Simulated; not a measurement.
**CH4GaO radical: one molecule under many settings**

How do the results and run time of CH4GaO radical respond when the settings are drawn wide?

The runs use an electronic-structure code, Gaussian basis; the settings change from run to run.

**1. The geometry**

The structure was relaxed beforehand with PBE0-D4 in a triple-zeta def2 set.

SMILES `[CH3][Ga][OH]`, 7 atoms, charge 0, spin multiplicity 2.

Atoms are counted from 1 here; the program's logs count them from 0.

Bond lengths: C1–Ga2 2.009 Å, C1–H4 1.093 Å, C1–H5 1.088 Å, C1–H6 1.093 Å, Ga2–O3 1.805 Å, O3–H7 0.961 Å. Angles: Ga2–C1–H4 108.1°, Ga2–C1–H5 111.7°, Ga2–C1–H6 108.1°, H4–C1–H5 109.8°, H4–C1–H6 109.3°, H5–C1–H6 109.8°, C1–Ga2–O3 117.7°, Ga2–O3–H7 114.4°.

**2. PBE-QIDH/def2-SVP**

Options: atoms shaken by 0.03 Å, relativity set to scalar.

The input, in.yaml:

```yaml
crystal:
  periodic: [false, false, false]
  atoms:
    - {symbol: C, position_ang: [-0.817032, 0.523535, -0.261071]}
    - {symbol: Ga, position_ang: [1.096024, 0.069470, -0.756660]}
    - {symbol: O, position_ang: [1.899990, -1.153592, 0.332345]}
    - {symbol: H, position_ang: [-1.443795, -0.365646, -0.291672]}
    - {symbol: H, position_ang: [-1.274174, 1.249785, -0.967027]}
    - {symbol: H, position_ang: [-0.765901, 0.980925, 0.793441]}
    - {symbol: H, position_ang: [1.442593, -1.447006, 1.079329]}
basis:
  gaussian: {orbitals: def2-SVP}
magnetization: {spin_polarized: true, initial_magnetization: 1}
hamiltonian: {xc: {name: PBE-QIDH}, pseudopotentials: {relativity: scalar}}
output: {forces: true}
```

Launch:

```console
$ dft run in.yaml --threads 2 --pin off --events-out ev --progress --plain --max-ram 32768MiB --backend cpu
```

The program printed:

```text
Functional definition: PBE-QIDH
  name "PBE-QIDH"
  cite "Brémond, Sancho-García, Pérez-Jiménez & Adamo, J. Chem. Phys. 141, 031101 (2014) doi:10.1063/1.4890314"
  cite "Perdew, Burke & Ernzerhof, Phys. Rev. Lett. 77, 3865 (1996) doi:10.1103/PhysRevLett.77.3865"
  parameter a = 3^(-1/3)
  parameter c = 1/3
  exchange = (1 - a)*pbe_x + a*exact_x
  correlation = (1 - c)*pbe_c + c*(mp2_os + mp2_ss)
803 factors; integrals over basis functions are off by at most 1.4e-3 eV
mean field evaluation 1: about -55897.3712 eV, gradient 3.4e1 eV
mean field evaluation 2: about -55897.3964 eV, gradient 3.4e1 eV
mean field evaluation 4: about -55902.4463 eV, gradient 3.6e0 eV
mean field evaluation 8: about -55902.5454 eV, gradient 1.8e-1 eV
mean field evaluation 16: about -55902.5461 eV, gradient 4.4e-4 eV
mean field -55902.54607784 eV, -2054.3806762539 hartree, gradient 6.2e-6 eV, S^2 0.758224; 0 other end points of the search recorded, 0 dependent functions left out
11 core orbitals not correlated: weight in the atoms' cores, before any rotation towards them, 1.000 or more for the frozen orbitals, at most 0.000 for the correlated occupied ones
reference -55902.54608860 eV, -2054.3806766492 hartree; 14, 13 occupied and 55, 56 virtual orbitals, 803 factors
second order -16.40664887 eV of doubles, -0.00000000 eV of singles
the calculation of the forces begins
Total energy: -55908.01497155 eV, -2054.5816543909 hartree
Relativity: scalar
Atom 0 at    -0.817032     0.523535    -0.261071 Å, force     0.330696     1.276902     0.612866 eV/Å
Atom 1 at     1.096024     0.069470    -0.756660 Å, force    -0.220869    -0.625570     0.767449 eV/Å
Atom 2 at     1.899990    -1.153592     0.332345 Å, force     0.959555     1.239949    -2.326145 eV/Å
Atom 3 at    -1.443795    -0.365646    -0.291672 Å, force    -0.011430    -0.350637     0.277480 eV/Å
Atom 4 at    -1.274174     1.249785    -0.967027 Å, force     0.385596    -0.196338     0.441714 eV/Å
Atom 5 at    -0.765901     0.980925     0.793441 Å, force    -0.243383    -0.720282    -1.474944 eV/Å
Atom 6 at     1.442593    -1.447006     1.079329 Å, force    -1.200166    -0.624024     1.701578 eV/Å
Dipole moment:    -0.385227     0.150087     0.067791 e Å
```

Run time: 14 s. Hardware: 2 threads, shared host.

Largest force 2.805 eV/Å, dipole 2.01 D, ⟨S²⟩ 0.758.

**3. PBE0/6-31G**

Set apart from the defaults: D4 dispersion.

The input, in.yaml:

```yaml
crystal:
  periodic: [false, false, false]
  atoms:
    - {symbol: C, position_ang: [-0.826536, 0.551064, -0.249745]}
    - {symbol: Ga, position_ang: [1.056703, 0.055300, -0.742147]}
    - {symbol: O, position_ang: [1.919400, -1.122736, 0.319790]}
    - {symbol: H, position_ang: [-1.428460, -0.361076, -0.251525]}
    - {symbol: H, position_ang: [-1.248469, 1.272482, -0.947014]}
    - {symbol: H, position_ang: [-0.813629, 0.973454, 0.758073]}
    - {symbol: H, position_ang: [1.402191, -1.436488, 1.066868]}
basis:
  gaussian: {orbitals: 6-31G}
magnetization: {spin_polarized: true, initial_magnetization: 1}
hamiltonian: {xc: {name: PBE0}, dispersion: d4}
output: {forces: true}
```

Same command.

The program printed:

```text
Functional definition: PBE0
  name "PBE0"
  cite "Adamo & Barone, J. Chem. Phys. 110, 6158 (1999) doi:10.1063/1.478522"
  cite "Perdew, Burke & Ernzerhof, Phys. Rev. Lett. 77, 3865 (1996) doi:10.1103/PhysRevLett.77.3865"
  parent pbe
  parameter a = 0.25
  parameter kappa = 0.804
  parameter beta = 0.06672455060314922
  exchange = (1 - a)*pbe_x(kappa = kappa, mu = beta*pi^2/3) + a*exact_x
  correlation = pbe_c(beta = beta)
585 factors; integrals over basis functions are off by at most 3.0e-4 eV
mean field evaluation 1: about -55497.7365 eV, gradient 4.6e1 eV
mean field evaluation 2: about -55462.2554 eV, gradient 9.7e1 eV
mean field evaluation 4: about -55506.3294 eV, gradient 6.9e0 eV
mean field evaluation 8: about -55506.6158 eV, gradient 4.0e-1 eV
mean field evaluation 16: about -55506.6164 eV, gradient 1.0e-4 eV
mean field -55506.61636535 eV, -2039.8305276908 hartree, gradient 3.7e-5 eV, S^2 0.753200; 0 other end points of the search recorded, 0 dependent functions left out
the calculation of the forces begins
reference -55506.61639682 eV, -2039.8305288471 hartree; 25, 24 occupied and 30, 31 virtual orbitals, 585 factors
Total energy: -55506.69864095 eV, -2039.8335512633 hartree
Atom 0 at    -0.826536     0.551064    -0.249745 Å, force     0.298762    -0.163999     0.033473 eV/Å
Atom 1 at     1.056703     0.055300    -0.742147 Å, force     0.012606     0.173830    -0.242747 eV/Å
Atom 2 at     1.919400    -1.122736     0.319790 Å, force    -0.051857     0.383587    -0.487977 eV/Å
Atom 3 at    -1.428460    -0.361076    -0.251525 Å, force    -0.117447    -0.060163    -0.006908 eV/Å
Atom 4 at    -1.248469     1.272482    -0.947014 Å, force     0.011173     0.054290    -0.077300 eV/Å
Atom 5 at    -0.813629     0.973454     0.758073 Å, force    -0.056484     0.074945     0.094305 eV/Å
Atom 6 at     1.402191    -1.436488     1.066868 Å, force    -0.096753    -0.462490     0.687154 eV/Å
Dipole moment:    -0.513687     0.147900     0.118075 e Å
```

It took 4.1 s on 2 threads, shared host.

Largest force 0.834 eV/Å, dipole 2.63 D, ⟨S²⟩ 0.753.

**4. RPBE/cc-pVTZ**

Set apart from the defaults: relativity set to scalar.

in.yaml, as its differences from that of step 3:

```diff
@@ -11,5 +11,5 @@
 basis:
-  gaussian: {orbitals: 6-31G}
+  gaussian: {orbitals: cc-pVTZ}
 magnetization: {spin_polarized: true, initial_magnetization: 1}
-hamiltonian: {xc: {name: PBE0}, dispersion: d4}
+hamiltonian: {xc: {name: RPBE}, pseudopotentials: {relativity: scalar}}
 output: {forces: true}
```

Same command.

The program printed:

```text
Functional definition: RPBE
  name "RPBE"
  cite "Hammer, Hansen & Nørskov, Phys. Rev. B 59, 7413 (1999) doi:10.1103/PhysRevB.59.7413"
  cite "Perdew, Burke & Ernzerhof, Phys. Rev. Lett. 77, 3865 (1996) doi:10.1103/PhysRevLett.77.3865"
  parameter kappa = 0.804
  parameter beta = 0.06672455060314922
  exchange = rpbe_x(kappa = kappa, mu = beta*pi^2/3)
  correlation = pbe_c(beta = beta)
934 factors; their error is unknown
mean field evaluation 1: about -55921.6338 eV, gradient 6.5e1 eV
mean field evaluation 2: about -55811.7468 eV, gradient 1.4e2 eV
mean field evaluation 4: about -55937.2515 eV, gradient 1.3e1 eV
mean field evaluation 8: about -55938.2031 eV, gradient 1.4e-1 eV
mean field evaluation 16: about -55938.1894 eV, gradient 3.3e-4 eV
mean field -55938.18935995 eV, -2055.6905427118 hartree, gradient 2.8e-5 eV, S^2 0.752838; 0 other end points of the search recorded, 0 dependent functions left out
the calculation of the forces begins
reference -55938.18939957 eV, -2055.6905441677 hartree; 25, 24 occupied and 134, 135 virtual orbitals, 934 factors
Total energy: -55938.18939957 eV, -2055.6905441677 hartree
Relativity: scalar
Atom 0 at    -0.826536     0.551064    -0.249745 Å, force    -0.095130     0.059953    -0.023331 eV/Å
Atom 1 at     1.056703     0.055300    -0.742147 Å, force    -0.085651     0.269425    -0.311824 eV/Å
Atom 2 at     1.919400    -1.122736     0.319790 Å, force     0.673499    -0.242151    -0.089512 eV/Å
Atom 3 at    -1.428460    -0.361076    -0.251525 Å, force    -0.125443    -0.207324    -0.024002 eV/Å
Atom 4 at    -1.248469     1.272482    -0.947014 Å, force    -0.091088     0.161131    -0.157361 eV/Å
Atom 5 at    -0.813629     0.973454     0.758073 Å, force     0.020746     0.110574     0.216186 eV/Å
Atom 6 at     1.402191    -1.436488     1.066868 Å, force    -0.296932    -0.151608     0.389843 eV/Å
Dipole moment:    -0.406407     0.111228     0.101205 e Å
```

Wall time 6.5 s (2 threads, shared host).

Largest force 0.721 eV/Å, dipole 2.08 D, ⟨S²⟩ 0.753.

**5. r2SCANh/cc-pVTZ-DK**

in.yaml, as its differences from that of step 4:

```diff
@@ -11,5 +11,4 @@
 basis:
-  gaussian: {orbitals: cc-pVTZ}
+  gaussian: {orbitals: cc-pVTZ-DK}
 magnetization: {spin_polarized: true, initial_magnetization: 1}
-hamiltonian: {xc: {name: RPBE}, pseudopotentials: {relativity: scalar}}
-output: {forces: true}
+hamiltonian: {xc: {name: r2SCANh}}
```

Same command.

The program printed:

```text
Functional definition: r2SCANh
  name "r2SCANh"
  cite "Bursch, Neugebauer, Ehlert & Grimme, J. Chem. Phys. 156, 134105 (2022) doi:10.1063/5.0086040"
  cite "Furness, Kaplan, Ning, Perdew & Sun, J. Phys. Chem. Lett. 11, 8208 (2020) doi:10.1021/acs.jpclett.0c02405"
  cite "Furness, Kaplan, Ning, Perdew & Sun, J. Phys. Chem. Lett. 11, 9248 (2020) doi:10.1021/acs.jpclett.0c03077"
  parent r2scan
  parameter a = 0.1
  parameter k0 = 0.174
  parameter k1 = 0.065
  parameter a1 = 4.9479
  exchange = (1 - a)*r2scan_x(k0 = k0, k1 = k1, a1 = a1) + a*exact_x
  correlation = r2scan_c
949 factors; their error is unknown
mean field evaluation 1: about -56032.5107 eV, gradient 5.7e1 eV
mean field evaluation 2: about -55972.3600 eV, gradient 1.2e2 eV
mean field evaluation 4: about -56044.5343 eV, gradient 1.0e1 eV
mean field evaluation 8: about -56045.0178 eV, gradient 2.4e-1 eV
mean field evaluation 16: about -56045.0952 eV, gradient 1.7e-4 eV
mean field -56045.09521267 eV, -2059.6192603358 hartree, gradient 4.1e-5 eV, S^2 0.756000; 0 other end points of the search recorded, 0 dependent functions left out
reference -56045.09522693 eV, -2059.6192608598 hartree; 25, 24 occupied and 134, 135 virtual orbitals, 949 factors
Total energy: -56045.09522693 eV, -2059.6192608598 hartree
Relativity: scalar
```

Wall time 17 s (2 threads, shared host); peak memory 0.47 GiB.

⟨S²⟩ 0.756.

**6. rPW86-PBE/aug-cc-pVDZ**

Options: charge -1, multiplicity 1, relativity set to scalar, the search for lower states set to light.

in.yaml, as its differences from that of step 5:

```diff
@@ -11,4 +11,6 @@
 basis:
-  gaussian: {orbitals: cc-pVTZ-DK}
-magnetization: {spin_polarized: true, initial_magnetization: 1}
-hamiltonian: {xc: {name: r2SCANh}}
+  gaussian: {orbitals: aug-cc-pVDZ}
+total_charge: -1
+hamiltonian: {xc: {name: rPW86-PBE}, pseudopotentials: {relativity: scalar}}
+scf: {lower_state_search: light}
+output: {forces: true}
```

Launched as before.

The program printed:

```text
Functional definition: rPW86-PBE
  name "rPW86-PBE"
  cite "Murray, Lee & Langreth, J. Chem. Theory Comput. 5, 2754 (2009) doi:10.1021/ct900365q"
  cite "Perdew, Burke & Ernzerhof, Phys. Rev. Lett. 77, 3865 (1996) doi:10.1103/PhysRevLett.77.3865"
  parent pbe
  exchange = rpw86_x
  correlation = pbe_c
1099 factors; their error is unknown
mean field evaluation 1: about -55958.3738 eV, gradient 5.8e1 eV
mean field evaluation 2: about -55916.4081 eV, gradient 1.2e2 eV
mean field evaluation 4: about -55966.0319 eV, gradient 1.9e1 eV
mean field evaluation 8: about -55966.8244 eV, gradient 1.2e-1 eV
mean field evaluation 16: about -55966.8092 eV, gradient 2.2e-4 eV
mean field -55966.80916282 eV, -2056.7423010680 hartree, gradient 1.6e-5 eV, S^2 0.000000; 0 other end points of the search recorded, 0 dependent functions left out
the calculation of the forces begins
reference -55966.80926094 eV, -2056.7423046738 hartree; 25, 25 occupied and 93, 93 virtual orbitals, 1099 factors
Total energy: -55966.80926094 eV, -2056.7423046738 hartree
Relativity: scalar
Atom 0 at    -0.826536     0.551064    -0.249745 Å, force    -0.284353    -0.222327     0.478845 eV/Å
Atom 1 at     1.056703     0.055300    -0.742147 Å, force     0.533414     1.658454    -2.577573 eV/Å
Atom 2 at     1.919400    -1.122736     0.319790 Å, force     1.045601    -1.142533     0.899810 eV/Å
Atom 3 at    -1.428460    -0.361076    -0.251525 Å, force    -0.515754    -0.479947     0.069088 eV/Å
Atom 4 at    -1.248469     1.272482    -0.947014 Å, force    -0.139171     0.337990    -0.361800 eV/Å
Atom 5 at    -0.813629     0.973454     0.758073 Å, force    -0.176757     0.267742     0.635896 eV/Å
Atom 6 at     1.402191    -1.436488     1.066868 Å, force    -0.462979    -0.419379     0.855733 eV/Å
Dipole moment:    -0.328674    -0.148624     0.405911 e Å
```

Wall time 15 s (2 threads, shared host).

Largest force 3.111 eV/Å.

(Part 1 of 2 ends here.)
